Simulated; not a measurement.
# Al3Cu: a listed cell, distorted in several ways, part 2 of 2

A set of self-consistent runs on Al3Cu under moves of single atoms, random distortions, other functionals, to map its energy surface near the listed cell.

DFT PBEsol, scalar-relativistic, plane waves, PAW. Earlier steps stand in the parts before.

## Step 8: Random moves and strain, cell strained

What differs from the listed cell: strain xx, yy, zz, yz, xz, xy = +3.9, -0.1, +4.1, -2.2, -3.0, -0.1 %; atoms moved by 0.15 Å root mean square, at most 0.17 Å.

input.yaml reads:

```yaml
crystal:
  lattice:
    - [4.0761333682, -0.0028253887, -0.11772453]
    - [-0.0028253887, 3.9198736754, -0.0850363522]
    - [-0.11772453, -0.0850363522, 4.0867285759]
  atoms:
    - { symbol: Al, position: [0.0005835657, 0.4853802772, 0.4584190313] }
    - { symbol: Al, position: [0.5045920761, -0.0249455232, 0.51599072] }
    - { symbol: Al, position: [0.4774448027, 0.5274581687, -0.009158669] }
    - { symbol: Cu, position: [0.0173795555, 0.0121045291, 0.0347463693] }
basis:
  ecutwfc: 420
kpoints:
  mp_grid: { grid: [10, 10, 10] }
hamiltonian:
  xc: pbesol
scf:
  occupations: { method: gaussian, width: 0.1 }
output:
  forces: true
  stress: true
  eigenvalues: true
```

On the command line:

```console
> dft run input.yaml --threads 1 --pin off --max-ram 1331MiB --backend cpu --events-out ev --progress --plain --runs-dir out
```

The program printed, shortened:

```text
Warning: RAYON_NUM_THREADS=1 ignored (pool sized by the plan → 1); use --threads N
[...]
Pseudopotentials: kind: paw
Pseudopotential: Al, paw, valence charge 3, recommended cutoff 420 eV (normal), Al.paw
Pseudopotential: Cu, paw, valence charge 19, recommended cutoff 420 eV (normal), Cu.paw
Functional definition: PBEsol
[...]
Crystal: 4 atoms, lattice volume = 65.214 Å³
Basis set: ecut = 420 eV, 1279 PW (Γ), exchange–correlation on 60×54×60 points (8 copies of the dense FFT grid, shifted against one another)
Bands: 18, of which v1, the nominal top of the filled ones, is band 14 counted from 1 (13 counted from 0)
Symmetry: 1 space group operations
Space group: P1 (ITA 1), of the structure as read, at distance tolerance 4.0e-5 Å
k-points: 504 of 1000 (time reversal used)
[...]
SCF converged after 6 iterations
Free energy (F): -8162.212270 eV
[...]
E sigma→0 (E₀):  -8162.208632 eV
Entropy (-TS):   -0.007277 eV (-1.819 meV/atom)
Fermi energy:    8.899581 eV
[...]
--- Forces (eV/Å), atoms counted from 1 ---
  atom   1  Al    -0.10148374     0.14369989     0.48320669
  atom   2  Al     0.04144253     0.59568892    -0.10093435
  atom   3  Al     0.18398297    -0.54461808    -0.09362922
  atom   4  Cu    -0.12393988    -0.19475934    -0.28863510
[...]
--- Stress (GPa, compression-positive) ---
       -8.594381      -0.276324       0.076016
       -0.276324      -3.617212       0.880505
        0.076016       0.880506      -5.942106
  P = ⅓ Tr σ = -6.0512 GPa (-60.512 kbar)
--- Band table (eV; the first three rows and the last of 504) ---
  k-point 0: bands = ["-103.9001", "-61.4591", "-61.4190", "-61.3846", "-1.6537", "4.8818", "4.8852", "5.5300", "5.5473", "5.6016", "6.4759", "6.6485", "7.1622", "8.3947", "8.9353", "9.5035", "13.8398", "14.7383"]
[...]
```

Wall time 24 s (1 thread of an x86-64 CPU, shared host); peak memory 0.89 GiB.

## Step 9: Changed: ecutwfc 800 eV

Changes to input.yaml since step 8:

```diff
@@ -11,3 +11,3 @@
 basis:
-  ecutwfc: 420
+  ecutwfc: "800 eV"
 kpoints:
@@ -20,3 +20,3 @@
   forces: true
+  eigenvalues: true
   stress: true
-  eigenvalues: true
```

On the command line:

```console
> dft run input.yaml --threads 1 --pin off --max-ram 1331MiB --backend cpu --events-out ev --progress --plain --runs-dir out
```

The program printed, shortened:

```text
Warning: RAYON_NUM_THREADS=1 ignored (pool sized by the plan → 1); use --threads N
[...]
Pseudopotentials: kind: paw
Pseudopotential: Al, paw, valence charge 3, recommended cutoff 420 eV (normal), Al.paw
Pseudopotential: Cu, paw, valence charge 19, recommended cutoff 420 eV (normal), Cu.paw
Functional definition: PBEsol
[...]
Crystal: 4 atoms, lattice volume = 65.214 Å³
Basis set: ecut = 800 eV, 3349 PW (Γ), exchange–correlation on 80×80×80 points (8 copies of the dense FFT grid, shifted against one another)
Bands: 18, of which v1, the nominal top of the filled ones, is band 14 counted from 1 (13 counted from 0)
Symmetry: 1 space group operations
Space group: P1 (ITA 1), of the structure as read, at distance tolerance 4.0e-5 Å
k-points: 504 of 1000 (time reversal used)
[...]
SCF converged after 6 iterations
Free energy (F): -8162.216293 eV
[...]
E sigma→0 (E₀):  -8162.212654 eV
Entropy (-TS):   -0.007278 eV (-1.820 meV/atom)
Fermi energy:    8.898938 eV
[...]
--- Forces (eV/Å), atoms counted from 1 ---
  atom   1  Al    -0.10131030     0.14365452     0.48336241
  atom   2  Al     0.04143402     0.59567578    -0.10083748
  atom   3  Al     0.18417459    -0.54470179    -0.09355915
  atom   4  Cu    -0.12429927    -0.19462689    -0.28896847
[...]
--- Stress (GPa, compression-positive) ---
       -8.599461      -0.276231       0.077041
       -0.276232      -3.621577       0.879440
        0.077041       0.879441      -5.946626
  P = ⅓ Tr σ = -6.0559 GPa (-60.559 kbar)
--- Band table (eV; the first three rows and the last of 504) ---
  k-point 0: bands = ["-103.9019", "-61.4607", "-61.4207", "-61.3863", "-1.6541", "4.8811", "4.8845", "5.5292", "5.5465", "5.6008", "6.4753", "6.6478", "7.1616", "8.3946", "8.9345", "9.5028", "13.8390", "14.7375"]
[...]
```

Run time: 56 s. Hardware: 1 thread of an x86-64 CPU, shared host; peak memory 1.2 GiB.

```csv
run,ending,energy change,pressure (GPa),gap (eV),force (eV/Å),cycles,time
step 8,converged,0,-6.1,0.00,0.61,6,24 s
variant,converged,-1.0 meV/atom,-6.1,0.00,0.61,6,56 s
```

Changing the cutoff moves the energy by -1.0 meV/atom. More plane waves (800 against 420 eV) lower the energy, so the reference carries about that much basis error. Cost: 56 s against 24 s.

## Step 10: Forces of step 8

Sizes of the forces (eV/Å): Al1 0.51, Al2 0.61, Al3 0.58, Cu4 0.37.

## Step 11: Another functional, on a distorted cell: LDA

The change: strain xx, yy, zz, yz, xz, xy = +3.8, +3.8, +3.8, +0.0, +0.0, +0.0 %.

input.yaml reads:

```yaml
crystal:
  lattice:
    - [4.0737788776, 0.0, 0.0]
    - [0.0, 4.0737788776, 0.0]
    - [0.0, 0.0, 4.0737788776]
  atoms:
    - { symbol: Al, position: [0.0, 0.5, 0.5] }
    - { symbol: Al, position: [0.5, 0.0, 0.5] }
    - { symbol: Al, position: [0.5, 0.5, 0.0] }
    - { symbol: Cu, position: [0.0, 0.0, 0.0] }
basis:
  ecutwfc: 420
kpoints:
  mp_grid: { grid: [12, 12, 12] }
hamiltonian:
  xc: lda
scf:
  occupations: { method: gaussian, width: 0.1 }
output:
  forces: true
  stress: true
  eigenvalues: true
  write_density: true
  write_potential: true
  elf: true
  volumetric_format: npy
```

On the command line:

```console
> dft run input.yaml --threads 1 --pin off --max-ram 1331MiB --backend cpu --events-out ev --progress --plain --runs-dir out
```

The program printed, shortened:

```text
Warning: RAYON_NUM_THREADS=1 ignored (pool sized by the plan → 1); use --threads N
[...]
Pseudopotentials: kind: paw
Pseudopotential: Al, paw, valence charge 3, recommended cutoff 420 eV (normal), Al.paw
Pseudopotential: Cu, paw, valence charge 19, recommended cutoff 420 eV (normal), Cu.paw
Functional definition: SPW92
[...]
Crystal: 4 atoms, lattice volume = 67.607 Å³
Basis set: ecut = 420 eV, 1357 PW (Γ)
Bands: 18, of which v1, the nominal top of the filled ones, is band 14 counted from 1 (13 counted from 0)
Symmetry: 48 space group operations
Space group: Pm-3m (ITA 221), of the structure as read, at distance tolerance 4.1e-5 Å
k-points: 84 of 1728
[...]
SCF iter   1: F=—  HF=-8094.027586 eV  |F-HF|=—  |Δ(HF+E_count)|=         —  Δρ=5.04e-3  dr2=1.12e-2  ethr=1.77e-3  ⟨swp⟩=5.9  Hψ=8061  notcnv=0
[...]
SCF iter   6: F=-8094.022803 eV  HF=-8094.022803 eV  |F-HF|=1.92e-8  |Δ(HF+E_count)|=   2.30e-7  Δρ=8.94e-6  dr2=4.82e-8  ethr=3.57e-10  ⟨swp⟩=6.6  Hψ=9700  notcnv=0
[...]
SCF converged after 6 iterations
Free energy (F): -8094.022803 eV
[...]
E sigma→0 (E₀):  -8094.019547 eV
Entropy (-TS):   -0.006511 eV (-1.628 meV/atom)
Fermi energy:    8.370601 eV
[...]
--- Forces (eV/Å), atoms counted from 1 ---
  atom   1  Al     0.00000000     0.00000000     0.00000000
  atom   2  Al     0.00000000    -0.00000000     0.00000000
  atom   3  Al     0.00000000     0.00000000     0.00000000
  atom   4  Cu     0.00000000     0.00000000     0.00000000
[...]
--- Stress (GPa, compression-positive) ---
      -12.162761      -0.000000      -0.000000
       -0.000000     -12.162761       0.000000
       -0.000000       0.000000     -12.162761
  P = ⅓ Tr σ = -12.1628 GPa (-121.628 kbar)
--- Band table (eV; the first three rows and the last of 84) ---
  k-point 0: bands = ["-103.7772", "-61.5921", "-61.5921", "-61.5921", "-1.9515", "4.5315", "4.5315", "5.1712", "5.1712", "5.1712", "6.2468", "6.2468", "6.2468", "7.9622", "8.4658", "8.4658", "14.1031", "14.1031"]
[...]
```

It took 3.3 s on 1 thread of an x86-64 CPU, shared host; peak memory 0.44 GiB.

Density in a lattice plane of the grid's cell (edges 4.07 and 4.07 Å, at 0.000 of the third edge), which holds Al and Cu.

Ten even steps from '0' (0.06 e/Å³) to '9' (70.00 e/Å³):
```
642000000000000000000024
211000000000000000000011
000000000000000000000000
000000000000000000000000
000000000000000000000000
000000000000000000000000
000000000000000000000000
000000000000000000000000
000000000000000000000000
000000000000000000000000
000000000000000000000000
000000000000000000000000
000000000000000000000000
000000000000000000000000
000000000000000000000000
000000000000000000000000
000000000000000000000000
211000000000000000000011
642000000000000000000024
973100000000000000000137
```
Columns run along the first of these edges and rows up along the second, over one cell in 24 and 20 even steps from the bottom left corner. Atoms in the plane (fractional): Al at (0.50, 0.50), Cu at (0.00, 0.00).

ELF in the same plane.

Ten even steps from ' ' (0.05) to '@' (0.92):
```
@@%%++--........::..............::........--++%%
++==--::........::::::::::::::::::........::--==
::::..........::------------------::..........::
..........::::--==================--::::........
........::::--==++++++++==++++++++==--::::......
......::----==++**++====--====++**++==----::....
....::::--==++**++==::......::==++**++==--::::..
....::::--==++++==::          ::==++++==--::::..
......::--==++==::    ......    ::==++==--::....
......::--======::    ::--::    ::======--::....
......::--==++==::    ......    ::==++==--::....
....::::--==++++==::          ::==++++==--::::..
....::::--==++**++==::......::==++**++==--::::..
......::----==++**++====--====++**++==----::....
........::::--==++++++++==++++++++==--::::......
..........::::--==================--::::........
::::..........::------------------::..........::
++==--::........::::::::::::::::::........::--==
@@%%++--........::..............::........--++%%
@@@@**--::..............................::--**@@
```
Columns run along the first of these edges and rows up along the second, over one cell in 24 and 20 even steps from the bottom left corner. Atoms in the plane (fractional): Al at (0.50, 0.50), Cu at (0.00, 0.00).

Both are smooth fields of the valence electrons: close to the nuclei they are not physical.

Outside the cores ELF peaks at 0.66 on the Al–Al line, 1.1 Å from Al.

## Step 12: Summary of results

The summary covers parts 1 to 2.

| step | case | energy (meV/atom) | pressure (GPa) | largest force (eV/Å) | gap on the mesh (eV) |
| --- | --- | --- | --- | --- | --- |
| 2 | a random distortion, cell strained | +0.0 | -9.4 | 0.77 | 0.00 |
| 5 | one atom moved | -58.6 | -1.1 | 1.54 | 0.00 |
| 8 | random moves and strain, cell strained | -19.3 | -6.1 | 0.61 | 0.00 |
| 11 | another functional, on a distorted cell: LDA | n/a | -12.2 | 0.00 | 0.00 |

Energies are counted from step 2, with the smearing taken to zero. Other atoms or functionals have another zero of energy (n/a). A gap of 0.00 means none on the mesh at this level.

In words: Among the distorted cells of the listed formula and level the largest force, 1.54 eV/Å, acts on Al3 in step 5. The distorted cells of the listed formula and level show no gap on the mesh.
